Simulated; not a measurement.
# Ionisation of Ir: one atom, several choices of functional

Aim: the ionisation energy of Ir ([Xe] 4f14 5d7 6s2) to Ir⁺ ([Xe] 4f14 5d7 6s1) for each choice of functional, and which comes nearest the tabulated value.

The numbers are computed with a radial shooting solver on a logarithmic mesh, Libxc functionals (Dirac Kohn-Sham, spin-unpolarised, spherical densities, point nucleus; open shells are shared between the two j in proportion to 2j + 1), except any that are marked as measured or tabulated.

**1. Starting point**

```
element       : iridium (Z = 77)
charge        : 0
electrons     : 77
configuration : [Xe] 4f14 5d7 6s2
ion           : Ir⁺, [Xe] 4f14 5d7 6s1
choices       : LDA (Slater exchange, Perdew-Wang correlation); OLYP; HCTH/407; exchange-only LDA; LDA (Slater exchange, VWN5 correlation)
```

Outer shells as boxes (Hund's rule):

Ir
```
[Xe] core
4f [↑↓][↑↓][↑↓][↑↓][↑↓][↑↓][↑↓]
5d [↑↓][↑↓][↑ ][↑ ][↑ ]
6s [↑↓]
```

Ir⁺
```
[Xe] core
4f [↑↓][↑↓][↑↓][↑↓][↑↓][↑↓][↑↓]
5d [↑↓][↑↓][↑ ][↑ ][↑ ]
6s [↑ ]
```

**2. LDA (Slater exchange, Perdew-Wang correlation): Ir**

Settings of this run:

```text
Z 77
configuration [Xe] 4f14 5d7 6s2
relativity Dirac
functional lda,pw
spin unpolarised
j_filling average
nucleus point
c 137.035999084
```

**3. LDA (Slater exchange, Perdew-Wang correlation): Ir⁺**

Input: that of step 2 with these lines changed.

```diff
@@ -1,3 +1,3 @@
 Z 77
-configuration [Xe] 4f14 5d7 6s2
+configuration [Xe] 4f14 5d7 6s1
 relativity Dirac
```

**4. OLYP: Ir**

Settings of this run:

```text
Z 77
configuration [Xe] 4f14 5d7 6s2
relativity Dirac
functional optx,lyp
spin unpolarised
j_filling average
nucleus point
c 137.035999084
```

**5. OLYP: Ir⁺**

Input: that of step 4 with these lines changed.

```diff
@@ -1,3 +1,3 @@
 Z 77
-configuration [Xe] 4f14 5d7 6s2
+configuration [Xe] 4f14 5d7 6s1
 relativity Dirac
```

**6. HCTH/407: Ir**

Settings of this run:

```text
Z 77
configuration [Xe] 4f14 5d7 6s2
relativity Dirac
functional hcth_407
spin unpolarised
j_filling average
nucleus point
c 137.035999084
```

**7. HCTH/407: Ir⁺**

Input: that of step 6 with these lines changed.

```diff
@@ -1,3 +1,3 @@
 Z 77
-configuration [Xe] 4f14 5d7 6s2
+configuration [Xe] 4f14 5d7 6s1
 relativity Dirac
```

**8. exchange-only LDA: Ir**

Settings of this run:

```text
Z 77
configuration [Xe] 4f14 5d7 6s2
relativity Dirac
functional lda,
spin unpolarised
j_filling average
nucleus point
c 137.035999084
```

**9. exchange-only LDA: Ir⁺**

Input: that of step 8 with these lines changed.

```diff
@@ -1,3 +1,3 @@
 Z 77
-configuration [Xe] 4f14 5d7 6s2
+configuration [Xe] 4f14 5d7 6s1
 relativity Dirac
```

**10. LDA (Slater exchange, VWN5 correlation): Ir**

Settings of this run:

```text
Z 77
configuration [Xe] 4f14 5d7 6s2
relativity Dirac
functional lda,vwn5
spin unpolarised
j_filling average
nucleus point
c 137.035999084
```

**11. LDA (Slater exchange, VWN5 correlation): Ir⁺**

Input: that of step 10 with these lines changed.

```diff
@@ -1,3 +1,3 @@
 Z 77
-configuration [Xe] 4f14 5d7 6s2
+configuration [Xe] 4f14 5d7 6s1
 relativity Dirac
```

Before running it: what results should come out? Wanted: for each run, functional; E(Ir); Δ-SCF; −ε(HOMO); <r> HOMO; error.

As calculated:

| functional | E(Ir) (hartree) | Δ-SCF (eV) | −ε(HOMO) (eV) | <r> HOMO (bohr) | error (eV) |
| --- | --- | --- | --- | --- | --- |
| LDA (Slater exchange, Perdew-Wang correlation) | -17847.9291 | 10.184 | 6.590 | 2.883 | +1.22 |
| OLYP | -17864.3421 | 9.557 | 6.031 | 2.915 | +0.59 |
| HCTH/407 | -17868.3236 | 9.902 | 6.365 | 2.913 | +0.93 |
| exchange-only LDA | -17839.9261 | 9.099 | 5.550 | 2.933 | +0.13 |
| LDA (Slater exchange, VWN5 correlation) | -17847.9614 | 10.184 | 6.590 | 2.883 | +1.22 |

**Reading.** The NIST Atomic Spectra Database lists 8.967 eV (measured). The smallest miss is that of exchange-only LDA (+0.13 eV), the largest that of LDA (Slater exchange, VWN5 correlation) (+1.22 eV). The ionisation energies span 1.09 eV, the total energies of Ir 773 eV: most of the change in the total cancels in the difference. Spin polarisation and multiplet splitting are left out, so open shells lie too high by an amount that depends on their filling. Sharing an open shell by 2j + 1 raises it above the true ground level by a part of the spin-orbit splitting, which enters the differences from NIST.

**Sources of the measured values.**

From NIST Atomic Spectra Database: ionisation energy of Ir 8.96702 eV.

Time and hardware: 10 timed runs behind this needed 0.23 to 0.26 s of wall time each (median 0.24 s), on one thread (processor not recorded).
